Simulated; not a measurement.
**ScAs: how the settings move a single-point run**

How sensitive is a single-point run of ScAs to its settings? A reference run comes first, then six runs with altered input.

Computed with an electronic-structure code (reference: DFT, r2SCAN, plane waves, PAW, unless a step's input says otherwise).

6 further runs of the same task are left out: 1 for a known fault of the program, 5 that didn't finish.

### Step 1. The structure to begin with

The structure is cubic, space group Fm-3m (No. 225). Conventional cell: a = 5.474 Å, b = 5.474 Å, c = 5.474 Å, α = 90.00°, β = 90.00°, γ = 90.00°. Sc (site symmetry m-3m) is surrounded by 6 As at 2.74 Å. As (site symmetry m-3m) is surrounded by 6 Sc at 2.74 Å.

As a file:

```cif
data_structure
_symmetry_space_group_name_H-M 'Fm-3m'
_symmetry_Int_Tables_number 225
_cell_length_a 5.4742
_cell_length_b 5.4742
_cell_length_c 5.4742
_cell_angle_alpha 90.000
_cell_angle_beta 90.000
_cell_angle_gamma 90.000
_cell_volume 164.05
loop_
_atom_site_label
_atom_site_type_symbol
_atom_site_symmetry_multiplicity
_atom_site_Wyckoff_symbol
_atom_site_fract_x
_atom_site_fract_y
_atom_site_fract_z
_atom_site_occupancy
Sc1 Sc 4 a 0.00000 0.00000 0.00000 1
As1 As 4 b 0.50000 0.00000 0.00000 1
```

### Step 2. Baseline

File input.yaml:

```yaml
crystal:
  lattice:
    - [0.0, 2.7371058952, 2.7371058952]
    - [2.7371058952, 0.0, 2.7371058952]
    - [2.7371058952, 2.7371058952, 0.0]
  atoms:
    - { symbol: Sc, position: [0.0, 0.0, 0.0] }
    - { symbol: As, position: [0.5, 0.5, 0.5] }
kpoints:
  mp_grid: { grid: [6, 6, 6] }
hamiltonian:
  xc: r2scan
scf:
  occupations: { method: fermi_dirac, width: 0.02 }
  n_extra_bands: 4
output:
  forces: true
  stress: true
  eigenvalues: true
```

Launch:

```console
> dft run input.yaml --threads 4 --pin off --max-ram 3686MiB --backend cpu --events-out ev --progress --plain --runs-dir out
```

The program printed (excerpt; [...] marks lines left out):

```text
Warning: RAYON_NUM_THREADS=4 ignored (pool sized by the plan → 4); use --threads N
scf.n_extra_bands = 4 over 13 filled bands (N_el = 26.0): the run solves 17 bands
[...]
Pseudopotentials: kind: paw
Pseudopotential: Sc, paw, valence charge 11, recommended cutoff 500 eV (meta_gga), Sc.paw
Pseudopotential: As, paw, valence charge 15, recommended cutoff 500 eV (meta_gga), As.paw
Functional definition: r2SCAN
[...]
Crystal: 2 atoms, lattice volume = 41.011 Å³
Basis set: ecut = 500 eV, 1037 PW (Γ), exchange–correlation on 120×120×120 points (64 copies of the dense FFT grid, shifted against one another)
Bands: 17, of which v1, the nominal top of the filled ones, is band 13 counted from 1 (12 counted from 0)
Symmetry: 48 space group operations
Space group: Fm-3m (ITA 225), of the structure as read, at distance tolerance 3.4e-5 Å
k-points: 16 of 216
[...]
SCF iter   1: F=—  HF=-7008.360821 eV  |F-HF|=—  |Δ(HF+E_count)|=         —  Δρ=1.43e-2  dr2=1.40e-1  dr2_τ=9.74e-3  ethr=1.77e-3  ⟨swp⟩=5.1  Hψ=1134  notcnv=0
[...]
SCF iter   8: F=-7008.377139 eV  HF=-7008.377139 eV  |F-HF|=2.95e-10  |Δ(HF+E_count)|=   3.30e-9  Δρ=1.06e-6  dr2=5.33e-10  dr2_τ=2.59e-11  ethr=1.04e-10  ⟨swp⟩=2.0  Hψ=816  notcnv=0
[...]
SCF converged after 8 iterations
Free energy (F): -7008.377139 eV
[...]
E sigma→0 (E₀):  -7008.377134 eV
Entropy (-TS):   -0.000009 eV (-0.004 meV/atom)
Fermi energy:    10.803307 eV
[...]
--- Forces (eV/Å), atoms counted from 1 ---
  atom   1  Sc    -0.00000000     0.00000000     0.00000000
  atom   2  As     0.00000000    -0.00000000    -0.00000000
[...]
--- Stress (GPa, compression-positive) ---
        0.156639       0.000000      -0.000000
       -0.000000       0.156639      -0.000000
       -0.000000      -0.000000       0.156639
  P = ⅓ Tr σ = 0.1566 GPa (1.566 kbar)
--- Band table (eV; the first three rows and the last of 16) ---
  k-point 0: bands = ["-40.8230", "-24.2641", "-24.2641", "-24.2466", "-24.2466", "-24.2466", "-18.4271", "-18.4271", "-18.4271", "-1.1866", "11.8025", "11.8025", "11.8025", "12.1728", "12.1728", "12.1728", "12.4802"]
[...]
```

It took 1.7 s on 4 threads of an x86-64 CPU, shared host; peak memory 0.52 GiB.

### Step 3. Variant: mp_grid.grid [3, 3, 3]

input.yaml: that of step 2 with these lines changed.

```diff
@@ -9,3 +9,3 @@
 kpoints:
-  mp_grid: { grid: [6, 6, 6] }
+  mp_grid: { grid: [3, 3, 3] }
 hamiltonian:
```

Launch:

```console
> dft run input.yaml --threads 4 --pin off --max-ram 3686MiB --backend cpu --events-out ev --progress --plain --runs-dir out
```

The program printed (excerpt; [...] marks lines left out):

```text
Warning: RAYON_NUM_THREADS=4 ignored (pool sized by the plan → 4); use --threads N
scf.n_extra_bands = 4 over 13 filled bands (N_el = 26.0): the run solves 17 bands
[...]
[... 4 set-up lines as earlier in the session ...]
[...]
Crystal: 2 atoms, lattice volume = 41.011 Å³
Basis set: ecut = 500 eV, 1037 PW (Γ), exchange–correlation on 120×120×120 points (64 copies of the dense FFT grid, shifted against one another)
Bands: 17, of which v1, the nominal top of the filled ones, is band 13 counted from 1 (12 counted from 0)
[... 2 set-up lines as earlier in the session ...]
k-points: 4 of 27
[...]
SCF iter   1: F=—  HF=-7008.120880 eV  |F-HF|=—  |Δ(HF+E_count)|=         —  Δρ=1.10e-2  dr2=7.62e-2  dr2_τ=9.01e-3  ethr=1.77e-3  ⟨swp⟩=4.8  Hψ=282  notcnv=0
[...]
SCF iter   7: F=-7008.155483 eV  HF=-7008.155483 eV  |F-HF|=8.73e-8  |Δ(HF+E_count)|=   5.18e-7  Δρ=1.29e-5  dr2=9.42e-8  dr2_τ=2.25e-9  ethr=3.85e-10  ⟨swp⟩=4.0  Hψ=272  notcnv=0
[...]
SCF converged after 7 iterations
Free energy (F): -7008.155483 eV
[...]
E sigma→0 (E₀):  -7008.152402 eV
Entropy (-TS):   -0.006161 eV (-3.081 meV/atom)
Fermi energy:    10.988905 eV
[...]
--- Forces (eV/Å), atoms counted from 1 ---
  atom   1  Sc    -0.00000000     0.00000000     0.00000000
  atom   2  As     0.00000000     0.00000000     0.00000000
[...]
--- Stress (GPa, compression-positive) ---
        0.342172       0.000000       0.000000
        0.000000       0.342172      -0.000000
        0.000000       0.000000       0.342172
  P = ⅓ Tr σ = 0.3422 GPa (3.422 kbar)
--- Band table (eV) ---
  k-point 0: bands = ["-40.7218", "-24.3262", "-24.3262", "-24.3087", "-24.3087", "-24.3087", "-18.3329", "-18.3329", "-18.3329", "-1.2115", "11.7755", "11.7755", "11.7755", "12.2140", "12.2140", "12.2140", "12.5494"]
[...]
```

Run time: 1 s. Hardware: 4 threads of an x86-64 CPU, shared host; peak memory 0.51 GiB.

Changing the k-point mesh moves the energy by +110.8 meV/atom. Sampling errors of the energy have no fixed sign. Cost: 7 SCF cycles against 8, 1 s against 1.7 s.

### Step 4. Changed: xc_grid 3

input.yaml: that of step 2 with these lines changed.

```diff
@@ -19 +19,3 @@
   eigenvalues: true
+basis:
+  xc_grid: 3
```

Launch:

```console
> dft run input.yaml --threads 4 --pin off --max-ram 3686MiB --backend cpu --events-out ev --progress --plain --runs-dir out
```

The program printed (excerpt; [...] marks lines left out):

```text
Warning: RAYON_NUM_THREADS=4 ignored (pool sized by the plan → 4); use --threads N
scf.n_extra_bands = 4 over 13 filled bands (N_el = 26.0): the run solves 17 bands
[...]
[... 4 set-up lines as earlier in the session ...]
[...]
Crystal: 2 atoms, lattice volume = 41.011 Å³
Basis set: ecut = 500 eV, 1037 PW (Γ), exchange–correlation on 90×90×90 points (27 copies of the dense FFT grid, shifted against one another)
Bands: 17, of which v1, the nominal top of the filled ones, is band 13 counted from 1 (12 counted from 0)
[... 2 set-up lines as earlier in the session ...]
k-points: 16 of 216
[...]
SCF iter   8: F=-7008.377135 eV  HF=-7008.377135 eV  |F-HF|=2.95e-10  |Δ(HF+E_count)|=   3.29e-9  Δρ=1.06e-6  dr2=5.35e-10  dr2_τ=2.60e-11  ethr=1.04e-10  ⟨swp⟩=2.0  Hψ=816  notcnv=0
[...]
SCF converged after 8 iterations
Free energy (F): -7008.377135 eV
[...]
E sigma→0 (E₀):  -7008.377131 eV
Entropy (-TS):   -0.000009 eV (-0.004 meV/atom)
Fermi energy:    10.803307 eV
[...]
--- Forces (eV/Å), atoms counted from 1 ---
  atom   1  Sc    -0.00000000     0.00000000    -0.00000000
  atom   2  As     0.00000000    -0.00000000    -0.00000000
[...]
--- Stress (GPa, compression-positive) ---
        0.156623      -0.000000       0.000000
       -0.000000       0.156623      -0.000000
        0.000000      -0.000000       0.156623
  P = ⅓ Tr σ = 0.1566 GPa (1.566 kbar)
--- Band table (eV; the first three rows and the last of 16) ---
  k-point 0: bands = ["-40.8230", "-24.2641", "-24.2641", "-24.2466", "-24.2466", "-24.2466", "-18.4271", "-18.4271", "-18.4271", "-1.1866", "11.8025", "11.8025", "11.8025", "12.1728", "12.1728", "12.1728", "12.4802"]
[...]
```

Wall time 1.1 s (4 threads of an x86-64 CPU, shared host); peak memory 0.46 GiB.

Changing the numerical grids leaves the energy as it was (0.0 meV/atom). Cost: 1.1 s against 1.7 s.

### Step 5. Changing settings: symmetry.detect false

input.yaml: that of step 2 with these lines changed.

```diff
@@ -8,2 +8,3 @@
     - { symbol: As, position: [0.5, 0.5, 0.5] }
+  symmetry: { detect: false }
 kpoints:
```

Launch:

```console
> dft run input.yaml --threads 4 --pin off --max-ram 3686MiB --backend cpu --events-out ev --progress --plain --runs-dir out
```

The program printed (excerpt; [...] marks lines left out):

```text
Warning: RAYON_NUM_THREADS=4 ignored (pool sized by the plan → 4); use --threads N
scf.n_extra_bands = 4 over 13 filled bands (N_el = 26.0): the run solves 17 bands
[...]
[... 4 set-up lines as earlier in the session ...]
[...]
Crystal: 2 atoms, lattice volume = 41.011 Å³
Basis set: ecut = 500 eV, 1037 PW (Γ), exchange–correlation on 120×120×120 points (64 copies of the dense FFT grid, shifted against one another)
Bands: 17, of which v1, the nominal top of the filled ones, is band 13 counted from 1 (12 counted from 0)
Symmetry: 1 space group operations
k-points: 112 of 216 (time reversal used)
[...]
SCF iter   1: F=—  HF=-7008.360865 eV  |F-HF|=—  |Δ(HF+E_count)|=         —  Δρ=1.43e-2  dr2=1.40e-1  dr2_τ=9.73e-3  ethr=1.77e-3  ⟨swp⟩=5.3  Hψ=7963  notcnv=0
[...]
SCF iter   8: F=-7008.377139 eV  HF=-7008.377139 eV  |F-HF|=2.61e-10  |Δ(HF+E_count)|=   2.68e-9  Δρ=1.04e-6  dr2=5.00e-10  dr2_τ=2.67e-11  ethr=9.43e-11  ⟨swp⟩=2.0  Hψ=5752  notcnv=0
[...]
SCF converged after 8 iterations
Free energy (F): -7008.377139 eV
[...]
E sigma→0 (E₀):  -7008.377134 eV
Entropy (-TS):   -0.000009 eV (-0.004 meV/atom)
Fermi energy:    10.803307 eV
[...]
--- Forces (eV/Å), atoms counted from 1 ---
  atom   1  Sc    -0.00000001     0.00000004     0.00000001
  atom   2  As     0.00000001    -0.00000001    -0.00000000
[...]
--- Stress (GPa, compression-positive) ---
        0.156641      -0.000000      -0.000000
       -0.000000       0.156641      -0.000000
       -0.000000      -0.000000       0.156641
  P = ⅓ Tr σ = 0.1566 GPa (1.566 kbar)
--- Band table (eV; the first three rows and the last of 112) ---
  k-point 0: bands = ["-40.8230", "-24.2641", "-24.2641", "-24.2466", "-24.2466", "-24.2466", "-18.4271", "-18.4271", "-18.4271", "-1.1866", "11.8025", "11.8025", "11.8025", "12.1728", "12.1728", "12.1728", "12.4802"]
[...]
```

It took 4.6 s on 4 threads of an x86-64 CPU, shared host; peak memory 0.64 GiB.

Energy and cycle count are those of the reference, so the change (use of symmetry) left the result and the number of cycles as they were. Cost: 4.6 s against 1.7 s.

### Step 6. Changing settings: occupations.method methfessel_paxton, occupations.width 0.2

input.yaml: that of step 2 with these lines changed.

```diff
@@ -13,3 +13,3 @@
 scf:
-  occupations: { method: fermi_dirac, width: 0.02 }
+  occupations: { method: methfessel_paxton, width: 0.2 }
   n_extra_bands: 4
```

Launch:

```console
> dft run input.yaml --threads 4 --pin off --max-ram 3686MiB --backend cpu --events-out ev --progress --plain --runs-dir out
```

The program printed (excerpt; [...] marks lines left out):

```text
Warning: RAYON_NUM_THREADS=4 ignored (pool sized by the plan → 4); use --threads N
scf.n_extra_bands = 4 over 13 filled bands (N_el = 26.0): the run solves 17 bands
[...]
[... 4 set-up lines as earlier in the session ...]
[...]
Crystal: 2 atoms, lattice volume = 41.011 Å³
Basis set: ecut = 500 eV, 1037 PW (Γ), exchange–correlation on 120×120×120 points (64 copies of the dense FFT grid, shifted against one another)
Bands: 17, of which v1, the nominal top of the filled ones, is band 13 counted from 1 (12 counted from 0)
[... 2 set-up lines as earlier in the session ...]
k-points: 16 of 216
[...]
Free energy (F): -7008.375978 eV
[...]
E sigma→0 (E₀):  -7008.376305 eV
Entropy (-TS):   0.001307 eV (0.654 meV/atom)
Fermi energy:    10.792567 eV
Step filling:    the computed levels leave a gap of 0.3225 eV = 1.6 smearing widths at the electron count; against every level under it full and every level over it empty, smearing changes F+E_penalty+E_count by +1.159 meV and its σ→0 estimate by +0.832 meV
[...]
--- Forces (eV/Å), atoms counted from 1 ---
  atom   1  Sc    -0.00000000     0.00000000     0.00000000
  atom   2  As     0.00000000    -0.00000000    -0.00000000
[...]
--- Stress (GPa, compression-positive) ---
        0.158253      -0.000000       0.000000
        0.000000       0.158253       0.000000
        0.000000       0.000000       0.158253
  P = ⅓ Tr σ = 0.1583 GPa (1.583 kbar)
--- Band table (eV; the first three rows and the last of 16) ---
  k-point 0: bands = ["-40.8230", "-24.2638", "-24.2638", "-24.2463", "-24.2463", "-24.2463", "-18.4270", "-18.4270", "-18.4270", "-1.1865", "11.8026", "11.8026", "11.8026", "12.1728", "12.1728", "12.1728", "12.4802"]
[...]
```

It took 1.6 s on 4 threads of an x86-64 CPU, shared host; peak memory 0.52 GiB.

Changing the smearing hardly moves the energy: +0.4 meV/atom.

### Step 7. Changing settings: n_extra_bands 1

input.yaml: that of step 2 with these lines changed.

```diff
@@ -14,3 +14,3 @@
   occupations: { method: fermi_dirac, width: 0.02 }
-  n_extra_bands: 4
+  n_extra_bands: 1
 output:
```

Launch:

```console
> dft run input.yaml --threads 4 --pin off --max-ram 3686MiB --backend cpu --events-out ev --progress --plain --runs-dir out
```

The program printed (excerpt; [...] marks lines left out):

```text
Warning: RAYON_NUM_THREADS=4 ignored (pool sized by the plan → 4); use --threads N
scf.n_extra_bands = 1 over 13 filled bands (N_el = 26.0): the run solves 14 bands
[...]
[... 4 set-up lines as earlier in the session ...]
[...]
Crystal: 2 atoms, lattice volume = 41.011 Å³
Basis set: ecut = 500 eV, 1037 PW (Γ), exchange–correlation on 120×120×120 points (64 copies of the dense FFT grid, shifted against one another)
Bands: 14, of which v1, the nominal top of the filled ones, is band 13 counted from 1 (12 counted from 0)
[... 2 set-up lines as earlier in the session ...]
k-points: 16 of 216
[...]
SCF iter   1: F=—  HF=-7008.360855 eV  |F-HF|=—  |Δ(HF+E_count)|=         —  Δρ=1.43e-2  dr2=1.40e-1  dr2_τ=9.74e-3  ethr=1.77e-3  ⟨swp⟩=4.1  Hψ=928  notcnv=0
[...]
SCF iter   8: F=-7008.377139 eV  HF=-7008.377139 eV  |F-HF|=3.64e-11  |Δ(HF+E_count)|=  8.91e-11  Δρ=6.64e-7  dr2=1.19e-10  dr2_τ=1.48e-11  ethr=5.82e-11  ⟨swp⟩=2.0  Hψ=646  notcnv=0
[...]
SCF converged after 8 iterations
Free energy (F): -7008.377139 eV
[...]
E sigma→0 (E₀):  -7008.377134 eV
Entropy (-TS):   -0.000009 eV (-0.004 meV/atom)
Fermi energy:    10.803308 eV
[...]
--- Forces (eV/Å), atoms counted from 1 ---
  atom   1  Sc    -0.00000000     0.00000000     0.00000000
  atom   2  As     0.00000000    -0.00000000    -0.00000000
[...]
--- Stress (GPa, compression-positive) ---
        0.156679       0.000000       0.000000
        0.000000       0.156679       0.000000
       -0.000000      -0.000000       0.156679
  P = ⅓ Tr σ = 0.1567 GPa (1.567 kbar)
--- Band table (eV; the first three rows and the last of 16) ---
  k-point 0: bands = ["-40.8230", "-24.2641", "-24.2641", "-24.2466", "-24.2466", "-24.2466", "-18.4271", "-18.4271", "-18.4271", "-1.1866", "11.8025", "11.8025", "11.8025", "12.1728"]
[...]
```

Wall time 1.3 s (4 threads of an x86-64 CPU, shared host); peak memory 0.52 GiB.

Energy and cycle count are those of the reference, so the change (band count) left the result and the number of cycles as they were.

### Step 8. Variant: preconditioner kerker

input.yaml: that of step 2 with these lines changed.

```diff
@@ -15,2 +15,3 @@
   n_extra_bands: 4
+  mixing: { preconditioner: kerker }
 output:
```

Launch:

```console
> dft run input.yaml --threads 4 --pin off --max-ram 3686MiB --backend cpu --events-out ev --progress --plain --runs-dir out
```

The program printed (excerpt; [...] marks lines left out):

```text
Warning: RAYON_NUM_THREADS=4 ignored (pool sized by the plan → 4); use --threads N
scf.n_extra_bands = 4 over 13 filled bands (N_el = 26.0): the run solves 17 bands
[...]
[... 4 set-up lines as earlier in the session ...]
[...]
Crystal: 2 atoms, lattice volume = 41.011 Å³
Basis set: ecut = 500 eV, 1037 PW (Γ), exchange–correlation on 120×120×120 points (64 copies of the dense FFT grid, shifted against one another)
Bands: 17, of which v1, the nominal top of the filled ones, is band 13 counted from 1 (12 counted from 0)
[... 2 set-up lines as earlier in the session ...]
k-points: 16 of 216
[...]
SCF iter   8: F=-7008.377139 eV  HF=-7008.377139 eV  |F-HF|=3.31e-9  |Δ(HF+E_count)|=   1.59e-7  Δρ=2.87e-6  dr2=4.27e-9  dr2_τ=6.91e-11  ethr=3.85e-10  ⟨swp⟩=5.2  Hψ=1044  notcnv=0
[...]
SCF converged after 8 iterations
Free energy (F): -7008.377139 eV
[...]
E sigma→0 (E₀):  -7008.377134 eV
Entropy (-TS):   -0.000009 eV (-0.004 meV/atom)
Fermi energy:    10.803286 eV
[...]
--- Forces (eV/Å), atoms counted from 1 ---
  atom   1  Sc    -0.00000000    -0.00000000     0.00000000
  atom   2  As     0.00000000    -0.00000000    -0.00000000
[...]
--- Stress (GPa, compression-positive) ---
        0.156827      -0.000000      -0.000000
       -0.000000       0.156827       0.000000
       -0.000000       0.000000       0.156827
  P = ⅓ Tr σ = 0.1568 GPa (1.568 kbar)
--- Band table (eV; the first three rows and the last of 16) ---
  k-point 0: bands = ["-40.8230", "-24.2642", "-24.2642", "-24.2467", "-24.2467", "-24.2467", "-18.4271", "-18.4271", "-18.4271", "-1.1867", "11.8025", "11.8025", "11.8025", "12.1728", "12.1728", "12.1728", "12.4802"]
[...]
```

Wall time 1.2 s (4 threads of an x86-64 CPU, shared host); peak memory 0.52 GiB.

Energy and cycle count are those of the reference, so the change (mixing) left the result and the number of cycles as they were.

### Step 9. Comparison

| run | ending | energy change | pressure (GPa) | gap (eV) | force (eV/Å) | cycles | time |
| --- | --- | --- | --- | --- | --- | --- | --- |
| reference | converged | 0 | 0.2 | 0.00 | 0.00 | 8 | 1.7 s |
| 1: mp_grid.grid [3, 3, 3] | converged | +110.8 meV/atom | 0.3 | 0.00 | 0.00 | 7 | 1 s |
| 2: xc_grid 3 | converged | 0.0 meV/atom | 0.2 | 0.00 | 0.00 | 8 | 1.1 s |
| 3: symmetry.detect false | converged | 0.0 meV/atom | 0.2 | 0.00 | 0.00 | 8 | 4.6 s |
| 4: occupations.method methfessel_paxton, occupations.width 0.2 | converged | +0.4 meV/atom (σ→0) | 0.2 | 0.00 | 0.00 | 8 | 1.6 s |
| 5: n_extra_bands 1 | converged | 0.0 meV/atom | 0.2 | 0.00 | 0.00 | 8 | 1.3 s |
| 6: preconditioner kerker | converged | 0.0 meV/atom | 0.2 | 0.00 | 0.00 | 8 | 1.2 s |

Residual by cycle in the longest SCF loop of each run; runs are numbered as in the table. The quantity is the density residual dr2, in eV.

| cycle | reference | run 1 | run 2 | run 3 | run 4 | run 5 | run 6 |
| --- | --- | --- | --- | --- | --- | --- | --- |
| 1 | 0.14 | 0.0762 | 0.14 | 0.14 | 0.143 | 0.14 | 0.14 |
| 2 | 0.0441 | 0.0154 | 0.0441 | 0.0441 | 0.0493 | 0.0439 | 0.0244 |
| 3 | 0.00123 | 0.00176 | 0.00123 | 0.00123 | 0.00139 | 0.00122 | 0.00208 |
| 4 | 8.4e-4 | 1.8e-4 | 8.4e-4 | 8.3e-4 | 0.00132 | 7.5e-4 | 2.4e-4 |
| 5 | 2.5e-4 | 1.9e-5 | 2.5e-4 | 2.4e-4 | 4.4e-4 | 2.1e-4 | 2.7e-5 |
| 6 | 1.5e-6 | 1.6e-6 | 1.5e-6 | 1.4e-6 | 6.1e-6 | 7.3e-7 | 2.3e-6 |
| 7 | 2.7e-8 | 9.4e-8 | 2.7e-8 | 2.5e-8 | 8.7e-8 | 1.5e-8 | 1.3e-7 |
| 8 | 5.3e-10 | - | 5.4e-10 | 5.0e-10 | 1.7e-9 | 1.2e-10 | 4.3e-9 |

Of the variants the dearest is «symmetry.detect false» (4.6 s), the cheapest «mp_grid.grid [3, 3, 3]» (1 s), on a shared host.
